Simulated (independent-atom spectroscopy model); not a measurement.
# Cs2Ni3Se4: what X-rays and electrons would show

What would one expect for Cs2Ni3Se4? Wanted: its X-ray refractive index, its attenuation of X-rays, its fluorescence spectrum and its thin-foil X-ray spectrum.

The numbers are computed with independent-atom spectroscopy model (version 2): independent atoms, textbook formulas over atomic cross sections; no chemical shifts or fine structure; level and line energies, yields and scattering factors come from tables.

## (1) The sample

| Quantity | Value |
| --- | --- |
| formula | Cs2Ni3Se4 |
| density | 5.198 g/cm³ (from a DFT-relaxed cell) |
| molar mass | 757.78 g/mol |
| atoms per volume | 37.2 per nm³ |

```csv
element,atoms (%),mass (%)
Cs,22.2,35.1
Ni,33.3,23.2
Se,44.4,41.7
```

## (2) δ and β against photon energy

Model: refractive index n = 1 - delta + i beta from Henke atomic scattering factors, independent atoms (rough under about 100 eV); 1/e length of the intensity, critical angle sqrt(2 delta) where beta is under 0.3 delta.

Input values:

```json
{
  "elements": ["Cs", "Ni", "Se"],
  "counts": [2, 3, 4],
  "density": 5.198,
  "photon_energy": [91.84, 103.0, 392.4, 676.8, 2293.2, 4510.8, 7610.0, 8950.0, 12398.4]
}
```

Units: density in g/cm³, photon_energy in eV.

## (3) Attenuation of hard X-rays

Model: mass attenuation by the mixture rule over the Elam, Ravel and Sieber tables (photoabsorption, coherent and incoherent scattering); narrow-beam half-value layer.

Input values:

```json
{
  "elements": ["Cs", "Ni", "Se"],
  "counts": [2, 3, 4],
  "density": 5.198,
  "photon_energy": [3.52, 10, 17.48, 50, 66.0, 100, 117.0, 140.5, 300]
}
```

Units: density in g/cm³, photon_energy in keV.

## (4) X-ray fluorescence of a thick sample

Model: primary fluorescence of a thick sample under monochromatic X-rays (Sherman equation, cascade cross sections of xraylib); no secondary enhancement or detector response; lines over 1 keV and 0.3 percent, close pairs merged; depth is the 1/e depth of the way in and out.

Input values:

```json
{
  "elements": ["Cs", "Ni", "Se"],
  "counts": [2, 3, 4],
  "density": 5.198,
  "photon_energy": 8.048,
  "incidence_angle": 30,
  "take_off_angle": 60
}
```

Units: density in g/cm³, photon_energy in keV, incidence_angle in degrees, take_off_angle in degrees.

## (5) Thin-foil X-ray spectrum

Model: thin-foil X-ray emission: photons = atoms x relativistic binary-encounter-Bethe cross section (averaged denominator) with Coster-Kronig feeding x tabulated yield and branching; no absorption or detector response; main K, L (from Ca) and M (from Gd) lines over 0.5 percent, close pairs merged.

Input values:

```json
{
  "elements": ["Cs", "Ni", "Se"],
  "counts": [2, 3, 4],
  "density": 5.198,
  "beam_energy": 200.0,
  "range_end": 20
}
```

Units: density in g/cm³, beam_energy in keV, range_end in keV.

**Question.** What will these runs give? Wanted: strongest fluorescence line; depth of that line; strongest thin-foil line.

The runs gave:

| quantity | value |
| --- | --- |
| δ, β at 12398 eV | 5.87e-06, 3.02e-07 |
| 1/e length at 12398 eV | 26.4 μm |
| critical angle there | 0.196° |
| half-value layer at 3.520 and 300.0 keV | 0.00219 and 9.54 mm |
| strongest fluorescence line | Cs Lα1+2, 4.285 keV |
| depth of that line | 2.63 μm |
| strongest thin-foil line | Se Lα1+2, 1.379 keV |

In words: From 91.84 to 12398 eV the 1/e length grows by a factor of 890. Absorption leads at 140.5 keV and Compton scattering from 300.0 keV on. The strongest feature of the fluorescence is Cs Lα1+2 at 4.285 keV. With 22 % of the atoms, Cs carries 99 % of the listed signal. Ni shows nothing within the model's range and threshold. The strongest feature of the thin-foil spectrum is Se Lα1+2 at 1.379 keV. With 44 % of the atoms, Se carries 48 % of the listed signal. These are estimates from free-atom data; close to edges a real sample differs.
